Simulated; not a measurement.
# SnSe: further runs on the relaxed cell, part 2 of 4

This session takes SnSe and sets out to relax it again with other functionals.

DFT PBE, scalar-relativistic, plane waves, PAW. Earlier steps stand in the parts before. Steps at another level of theory say so in their titles or inputs.

## (3) The cell under PBE+D3(BJ)

Input file input.yaml:

```yaml
crystal:
  lattice:
    - [0.0, 3.0308108074, 3.0308108074]
    - [3.0308108074, 0.0, 3.0308108074]
    - [3.0308108074, 3.0308108074, 0.0]
  atoms:
    - { symbol: Sn, position: [0.0, 0.0, 0.0] }
    - { symbol: Se, position: [0.5, 0.5, 0.5] }
basis:
  ecutwfc: 420
kpoints:
  mp_grid: { grid: [10, 10, 10] }
hamiltonian:
  xc: pbe
  dispersion: d3bj
scf:
  occupations: { method: gaussian, width: 0.02 }
output:
  forces: true
  stress: true
  eigenvalues: true
relax:
  adjacent_minimum: "off"
  f_tol: 0.005
  max_steps: 50
  cell: { stress_tol: 0.05 }
```

Launch:

```
dft run input.yaml --threads 1 --pin off --max-ram 2560MiB --backend cpu --events-out ev --progress --plain --runs-dir out
```

Log:

```text
Warning: RAYON_NUM_THREADS=1 ignored (pool sized by the plan → 1); use --threads N
Engine: dft, x86_64-unknown-linux-gnu
Pseudopotentials: kind: paw
Pseudopotential: Sn, paw, valence charge 14, recommended cutoff 420 eV (normal), Sn.paw
Pseudopotential: Se, paw, valence charge 16, recommended cutoff 420 eV (normal), Se.paw
Functional definition: PBE
  parameter kappa = 0.804
  parameter beta = 0.06672455060314922
  exchange = pbe_x(kappa = kappa, mu = beta*pi^2/3)
  correlation = pbe_c(beta = beta)
Crystal: 2 atoms, lattice volume = 55.681 Å³
Basis set: ecut = 420 eV, 1067 PW (Γ), exchange–correlation on 60×60×60 points (8 copies of the dense FFT grid, shifted against one another)
Bands: 19, of which v1, the nominal top of the filled ones, is band 15 counted from 1 (14 counted from 0)
Symmetry: 48 space group operations
Space group: Fm-3m (ITA 225), of the structure as read, at distance tolerance 3.8e-5 Å
k-points: 47 of 1000
Non-local potential: Sn, projectors of the file, l = 0: 2, l = 1: 2, l = 2: 2, l = 3: 2
Non-local potential: Se, projectors of the file, l = 0: 2, l = 1: 2, l = 2: 3, l = 3: 1
PAW form: soft (Blöchl's): semilocal exchange-correlation on the pseudo side does not see the compensation charge
PAW one-centre angular grid: Sn, 590 points (default); XC on 64 Gauss nodes
PAW one-centre angular grid: Se, 590 points (default); XC on 64 Gauss nodes
Initial density: superposition of atomic densities (neutral atoms: chi_scale 0, normalization atom), corrected by the library's trained network
Initial wavefunctions: pseudopotential atomic-orbital guess
Functional: x = pbe(κ = 0.804, μ = 0.2195149727645171), c = pbe(β = 0.06672455060314922)
SCF iter   1: F=—  HF=-11494.852099 eV  |F-HF|=—  |Δ(HF+E_count)|=         —  Δρ=5.49e-4  dr2=1.47e-4  ethr=1.77e-3  ⟨swp⟩=6.1  Hψ=4403  notcnv=0
preconditioner: auto → none  [insulator: Δε(μ)=0.488 eV  Ē_g=17.332 eV  σ=0.020 eV  W_gap=1.00  n_scr=14 (ndim 8)  ℏωp=22.3 eV  f_vac=0.017  D(μ)=0.00/eV (n_scr^D=0)  ε∞_Penn≈2.6]
SCF iter   2: F=—  HF=-11494.851154 eV  |F-HF|=—  |Δ(HF+E_count)|=   9.45e-4  Δρ=3.94e-4  dr2=4.87e-5  ethr=4.92e-7  ⟨swp⟩=3.0  Hψ=2124  notcnv=0
SCF iter   3: F=—  HF=-11494.851158 eV  |F-HF|=—  |Δ(HF+E_count)|=   3.60e-6  Δρ=2.03e-4  dr2=1.16e-5  ethr=1.62e-7  ⟨swp⟩=2.0  Hψ=1598  notcnv=0
SCF iter   4: F=—  HF=-11494.851181 eV  |F-HF|=—  |Δ(HF+E_count)|=   2.28e-5  Δρ=8.44e-5  dr2=3.98e-6  ethr=3.88e-8  ⟨swp⟩=2.0  Hψ=1598  notcnv=0
SCF iter   5: F=—  HF=-11494.851179 eV  |F-HF|=—  |Δ(HF+E_count)|=   1.93e-6  Δρ=4.50e-5  dr2=1.09e-6  ethr=1.33e-8  ⟨swp⟩=2.0  Hψ=1173  notcnv=0
SCF iter   6: F=-11494.851178 eV  HF=-11494.851178 eV  |F-HF|=4.96e-8  |Δ(HF+E_count)|=   8.39e-7  Δρ=8.50e-6  dr2=3.17e-8  ethr=3.33e-10  ⟨swp⟩=3.0  Hψ=4045  notcnv=0
SCF 1 converged in 6 iterations: F = -11494.851178 eV  dr2 = 3.17e-8
relax step   1: F+E_penalty+E_count = -11494.85117786 eV  Δ(F+E_penalty+E_count) = +0.000e0 eV  max|allowed force component| = 3.155e-30 eV/Å  Δτ_max = 0.0000 Å  P = -2.055 GPa  Ω = 55.681 Å³  (6 SCF iters, dr2 threshold 1.00e-7 eV, accepted)
Crystal: 2 atoms, lattice volume = 52.534 Å³
Basis set: ecut = 420 eV, 965 PW (Γ), exchange–correlation on 60×60×60 points (8 copies of the dense FFT grid, shifted against one another)
Initial density: handed on by an earlier stage of this run
Initial wavefunctions: those handed on with the density
iter 1 solved again at ethr=1.84e-5 eV; its pass at ethr=3.10e-3 eV (dr2=5.52e-3 eV) is discarded
SCF iter   1: F=—  HF=-11494.866241 eV  |F-HF|=—  |Δ(HF+E_count)|=         —  Δρ=2.15e-3  dr2=5.30e-3  ethr=1.84e-5  ⟨swp⟩=1.2  Hψ=5284  notcnv=0
preconditioner: auto → none  [insulator: Δε(μ)=0.513 eV  Ē_g=17.559 eV  σ=0.020 eV  W_gap=1.00  n_scr=14 (ndim 8)  ℏωp=22.9 eV  f_vac=0.009  D(μ)=0.00/eV (n_scr^D=0)  ε∞_Penn≈2.7]
SCF iter   2: F=—  HF=-11494.864921 eV  |F-HF|=—  |Δ(HF+E_count)|=   1.32e-3  Δρ=9.75e-4  dr2=1.01e-3  ethr=1.77e-5  ⟨swp⟩=2.0  Hψ=1125  notcnv=0
SCF iter   3: F=—  HF=-11494.864698 eV  |F-HF|=—  |Δ(HF+E_count)|=   2.23e-4  Δρ=1.17e-4  dr2=5.97e-6  ethr=3.38e-6  ⟨swp⟩=2.0  Hψ=1247  notcnv=0
SCF iter   4: F=—  HF=-11494.864703 eV  |F-HF|=—  |Δ(HF+E_count)|=   4.74e-6  Δρ=3.65e-5  dr2=3.43e-7  ethr=1.99e-8  ⟨swp⟩=2.0  Hψ=1597  notcnv=0
iter 5 did not close the SCF: its close was put off for the readings that it lacked (scf_convergence_deferred on its scf_iter line)
SCF iter   5: F=-11494.864703 eV  HF=-11494.864703 eV  |F-HF|=1.51e-8  |Δ(HF+E_count)|=   4.90e-7  Δρ=7.32e-6  dr2=1.69e-8  ethr=1.14e-9  ⟨swp⟩=2.0  Hψ=1598  notcnv=0
SCF iter   6: F=-11494.864703 eV  HF=-11494.864703 eV  |F-HF|=3.02e-10  |Δ(HF+E_count)|=   2.43e-8  Δρ=1.54e-6  dr2=7.31e-10  ethr=5.63e-11  ⟨swp⟩=2.0  Hψ=2868  notcnv=0
SCF 2 converged in 6 iterations: F = -11494.864703 eV  dr2 = 7.31e-10
relax step   2: F+E_penalty+E_count = -11494.86470341 eV  Δ(F+E_penalty+E_count) = -1.353e-2 eV  max|allowed force component| = 8.710e-31 eV/Å  Δτ_max = 0.0000 Å  P = +0.883 GPa  Ω = 52.534 Å³  energy of the carried Pulay correction = +4.417e-4 eV  (6 SCF iters, dr2 threshold 2.00e-7 eV, accepted)
Crystal: 2 atoms, lattice volume = 53.442 Å³
Basis set: ecut = 420 eV, 1037 PW (Γ), exchange–correlation on 60×60×60 points (8 copies of the dense FFT grid, shifted against one another)
iter 1 solved again at ethr=2.29e-6 eV; its pass at ethr=3.10e-3 eV (dr2=6.86e-4 eV) is discarded
SCF iter   1: F=—  HF=-11494.866988 eV  |F-HF|=—  |Δ(HF+E_count)|=         —  Δρ=6.50e-4  dr2=4.93e-4  ethr=2.29e-6  ⟨swp⟩=2.0  Hψ=5497  notcnv=0
preconditioner: auto → none  [insulator: Δε(μ)=0.516 eV  Ē_g=17.458 eV  σ=0.020 eV  W_gap=1.00  n_scr=14 (ndim 8)  ℏωp=22.7 eV  f_vac=0.016  D(μ)=0.00/eV (n_scr^D=0)  ε∞_Penn≈2.7]
SCF iter   2: F=—  HF=-11494.866863 eV  |F-HF|=—  |Δ(HF+E_count)|=   1.25e-4  Δρ=2.81e-4  dr2=6.49e-5  ethr=1.64e-6  ⟨swp⟩=2.0  Hψ=1281  notcnv=0
SCF iter   3: F=—  HF=-11494.866851 eV  |F-HF|=—  |Δ(HF+E_count)|=   1.19e-5  Δρ=1.14e-4  dr2=8.32e-6  ethr=2.16e-7  ⟨swp⟩=2.5  Hψ=1429  notcnv=0
SCF iter   4: F=—  HF=-11494.866853 eV  |F-HF|=—  |Δ(HF+E_count)|=   1.81e-6  Δρ=2.49e-5  dr2=4.19e-7  ethr=2.77e-8  ⟨swp⟩=2.7  Hψ=1393  notcnv=0
SCF iter   5: F=-11494.866853 eV  HF=-11494.866853 eV  |F-HF|=1.01e-8  |Δ(HF+E_count)|=   3.77e-8  Δρ=6.08e-6  dr2=9.59e-9  ethr=6.67e-10  ⟨swp⟩=5.7  Hψ=4106  notcnv=0
SCF 3 converged in 5 iterations: F = -11494.866853 eV  dr2 = 9.59e-9
relax step   3: F+E_penalty+E_count = -11494.86685279 eV  Δ(F+E_penalty+E_count) = -2.149e-3 eV  max|allowed force component| = 2.630e-30 eV/Å  Δτ_max = 0.0000 Å  P = -0.064 GPa  Ω = 53.442 Å³  energy of the carried Pulay correction = +3.117e-4 eV  (5 SCF iters, dr2 threshold 2.00e-7 eV, accepted)
Crystal: 2 atoms, lattice volume = 53.379 Å³
iter 1 solved again at ethr=1.29e-8 eV; its pass at ethr=3.10e-3 eV (dr2=3.88e-6 eV) is discarded
SCF iter   1: F=—  HF=-11494.866875 eV  |F-HF|=—  |Δ(HF+E_count)|=         —  Δρ=4.26e-5  dr2=2.22e-6  ethr=1.29e-8  ⟨swp⟩=2.0  Hψ=5001  notcnv=0
preconditioner: auto → none  [insulator: Δε(μ)=0.520 eV  Ē_g=17.472 eV  σ=0.020 eV  W_gap=1.00  n_scr=14 (ndim 8)  ℏωp=22.7 eV  f_vac=0.016  D(μ)=0.00/eV (n_scr^D=0)  ε∞_Penn≈2.7]
SCF iter   2: F=—  HF=-11494.866875 eV  |F-HF|=—  |Δ(HF+E_count)|=   8.09e-8  Δρ=1.99e-5  dr2=2.88e-7  ethr=7.41e-9  ⟨swp⟩=2.0  Hψ=1108  notcnv=0
SCF iter   3: F=—  HF=-11494.866875 eV  |F-HF|=—  |Δ(HF+E_count)|=   8.01e-8  Δρ=7.58e-6  dr2=3.33e-8  ethr=9.61e-10  ⟨swp⟩=2.4  Hψ=1499  notcnv=0
SCF iter   4: F=-11494.866875 eV  HF=-11494.866875 eV  |F-HF|=4.95e-10  |Δ(HF+E_count)|=   1.21e-9  Δρ=1.36e-6  dr2=1.33e-9  ethr=3.46e-11  ⟨swp⟩=4.5  Hψ=2959  notcnv=0
SCF 4 converged in 4 iterations: F = -11494.866875 eV  dr2 = 1.33e-9
relax step   4: F+E_penalty+E_count = -11494.86687460 eV  Δ(F+E_penalty+E_count) = -2.181e-5 eV  max|allowed force component| = 3.813e-30 eV/Å  Δτ_max = 0.0000 Å  P = -0.002 GPa  Ω = 53.379 Å³  energy of the carried Pulay correction = +3.206e-4 eV  (4 SCF iters, dr2 threshold 1.04e-8 eV, accepted)
Initial wavefunctions: pseudopotential atomic-orbital guess (no wavefunctions were taken with the density)
iter 1 solved again at ethr=7.59e-8 eV; its pass at ethr=3.10e-3 eV (dr2=2.28e-5 eV) is discarded
SCF iter   1: F=—  HF=-11494.866551 eV  |F-HF|=—  |Δ(HF+E_count)|=         —  Δρ=3.35e-5  dr2=9.14e-8  ethr=7.59e-8  ⟨swp⟩=3.0  Hψ=6903  notcnv=0
preconditioner: auto → none  [insulator: Δε(μ)=0.519 eV  Ē_g=17.472 eV  σ=0.020 eV  W_gap=1.00  n_scr=14 (ndim 8)  ℏωp=22.7 eV  f_vac=0.015  D(μ)=0.00/eV (n_scr^D=0)  ε∞_Penn≈2.7]
SCF iter   2: F=—  HF=-11494.866550 eV  |F-HF|=—  |Δ(HF+E_count)|=   7.07e-7  Δρ=1.61e-5  dr2=2.47e-8  ethr=3.05e-10  ⟨swp⟩=2.0  Hψ=1598  notcnv=0
SCF iter   3: F=—  HF=-11494.866550 eV  |F-HF|=—  |Δ(HF+E_count)|=   6.11e-8  Δρ=4.62e-6  dr2=2.62e-9  ethr=8.22e-11  ⟨swp⟩=2.0  Hψ=1128  notcnv=0
SCF iter   4: F=—  HF=-11494.866550 eV  |F-HF|=—  |Δ(HF+E_count)|=   6.34e-9  Δρ=9.28e-7  dr2=6.90e-10  ethr=8.73e-12  ⟨swp⟩=2.0  Hψ=1598  notcnv=0
SCF iter   5: F=—  HF=-11494.866550 eV  |F-HF|=—  |Δ(HF+E_count)|=  1.06e-10  Δρ=3.42e-7  dr2=3.34e-11  ethr=2.30e-12  ⟨swp⟩=3.0  Hψ=1598  notcnv=0
SCF iter   6: F=-11494.866550 eV  HF=-11494.866550 eV  |F-HF|=1.82e-12  |Δ(HF+E_count)|=  9.09e-12  Δρ=2.87e-8  dr2=2.87e-13  ethr=1.00e-12  ⟨swp⟩=5.5  Hψ=3448  notcnv=0
SCF 5 converged in 6 iterations: F = -11494.866550 eV  dr2 = 2.87e-13
relax step   5: F+E_penalty+E_count = -11494.86655043 eV  Δ(F+E_penalty+E_count) = +3.242e-4 eV  max|allowed force component| = 8.546e-31 eV/Å  Δτ_max = 0.0000 Å  P = -0.002 GPa  Ω = 53.379 Å³  stress off target by 1.88e-3 GPa  SCF on the basis re-selected at this cell (its energy is not comparable with the rows above)  (6 SCF iters)
basis re-selected at this cell: Δ(F+E_penalty+E_count) = +3.242e-4 eV, ΔP = -0.000 GPa vs the last step (what re-selecting the basis moved, of the pressure what is left beyond the Pulay correction that the steps carried, after the strain that the cell walked since its last selection, with what the two solves' SCF thresholds leave and, on support functions, any second-order correction that the steps lacked; it is no measure of the basis error at this ecutwfc). This SCF's stress stands 1.88e-3 GPa from its target on what of the cell is left free (relax.cell.stress_tol is 5.00e-2 GPa) and its largest allowed force component is 8.55e-31 eV/Å (relax.f_tol is 5.00e-3 eV/Å): within both
SCF converged after 6 iterations
Free energy (F): -11494.866550 eV
Harris-Foulkes:  -11494.866550 eV  (|F-HF|=1.82e-12)
Internal energy: -11494.866550 eV  (E = F + TS)
E sigma→0 (E₀):  -11494.866550 eV
Fermi energy:    9.639821 eV
--- Per-component energies (eV) ---
  E_band       = -467.966682
  E_kinetic    = 303.817740
  E_local      = -3288.616429  (includes V_loc(G=0)·N_el)
  E_nonlocal   = -628.535694
  E_hartree    = 1735.503032
  E_xc         = -487.929693
  E_vxc        = -195.283772  (∫ρ·V_xc dr)
  E_paw        = -6043.925301  (= ΣΔE_a)
  E_vpaw       = -130.353940  (= ΣTr[D̂ρ^β])
  E_aug_tail   = -0.000628  (compensation charges beyond the density's cutoff)
  E_ewald      = -3084.456949
  E_disp       = -0.722627  (pairwise vdW)
  E_smearing   = -0.000000  (= −TS)
  E_closure    = -0.000000  (closes the sum)
  Σ components = -11494.866550   (vs F -11494.866550, Δ=0.00e0)
--- Forces (eV/Å), atoms counted from 1 ---
  atom   1  Sn    -0.00000000     0.00000000     0.00000000
  atom   2  Se     0.00000000    -0.00000000     0.00000000
  max |Σ_I F_I| component: 1.45e-30 eV/Å
--- Stress (GPa, compression-positive) ---
       -0.001882      -0.000000      -0.000000
       -0.000000      -0.001882      -0.000000
       -0.000000      -0.000000      -0.001882
  P = ⅓ Tr σ = -0.0019 GPa (-0.019 kbar)
--- Band table (eV; the first three rows and the last of 47) ---
  k-point 0: bands = ["-38.3236", "-38.3236", "-38.3218", "-38.3218", "-38.3218", "-12.2071", "-12.2071", "-12.2071", "-12.2052", "-12.2052", "-4.6166", "4.4016", "7.1474", "7.1474", "7.1474", "13.7980", "13.7980", "13.7980", "15.2432"]
  k-point 1: bands = ["-38.3236", "-38.3236", "-38.3218", "-38.3218", "-38.3218", "-12.2068", "-12.2068", "-12.2068", "-12.2050", "-12.2050", "-4.5432", "3.9715", "7.1598", "7.1598", "7.4947", "13.1618", "13.2657", "13.2657", "15.2393"]
  k-point 2: bands = ["-38.3236", "-38.3236", "-38.3218", "-38.3218", "-38.3218", "-12.2088", "-12.2088", "-12.2061", "-12.2018", "-12.2018", "-4.3365", "3.0916", "7.2013", "7.2013", "8.1331", "12.0937", "12.3123", "12.3123", "15.3460"]
  k-point 46: bands = ["-38.3236", "-38.3235", "-38.3218", "-38.3217", "-38.3216", "-12.2284", "-12.2053", "-12.2034", "-12.1972", "-12.1879", "-3.3143", "2.4938", "4.3006", "4.8564", "8.1523", "11.4242", "13.7289", "14.6354", "15.9835"]
--- Relaxed structure (4 steps of the walk, 4 accepted, 1 SCFs on fresh bases) ---
  F+E_penalty+E_count = -11494.86655043 eV   max|allowed force component| = 8.546e-31 eV/Å   (the final SCF, on the basis selected at the relaxed cell)
  cell:  # Å, volume = 53.3793 Å³
    - [4.4103203693834194e-35, 2.9884618177591986, 2.9884618177591986]
    - [2.9884618177591986, -5.350140634540369e-34, 2.9884618177591986]
    - [2.9884618177591986, 2.9884618177591986, 4.262561061610033e-34]
  atoms:
    - { symbol: Sn, position: [3.3890688079197716e-34, -4.2363360099004115e-35, -3.812702408909745e-34] }
    - { symbol: Se, position: [0.5, 0.5, 0.5] }
```

Wall time 13 s (1 thread of Intel Xeon Platinum 8175M at 2.50GHz (Skylake/Cascade Lake), shared host); peak memory 0.43 GiB.

Step by step:

```
step  E - E(step 1) (eV/cell)  largest force component (eV/Å)  pressure (GPa)  volume (Å³)
   1                   0.0000                          0.0000           -2.05        55.68
   2                  -0.0135                          0.0000            0.88        52.53
   3                  -0.0157                          0.0000           -0.06        53.44
   4                  -0.0157                          0.0000            0.00        53.38
   5                  -0.0154                          0.0000            0.00        53.38
```

Step 1 is the start. Step 5 repeats the geometry before it on a plane-wave basis chosen anew for that cell, so its energy need not be comparable with the rows above.

Lengths and angles in the start's conventional setting:

|  | before | after | change |
| --- | --- | --- | --- |
| a (Å) | 6.062 | 5.977 | -1.4 % |
| b (Å) | 6.062 | 5.977 | -1.4 % |
| c (Å) | 6.062 | 5.977 | -1.4 % |
| volume (Å³/atom) | 27.84 | 26.69 | -4.1 % |
| shortest distance (Å) | 3.031 | 2.988 | -1.4 % |
| space group (0.01 Å) | Fm-3m | Fm-3m | same |

Forces and stress were held to the start's 48 operations: a distortion of lower symmetry was not tested.

(Part 2 of 4 ends here.)
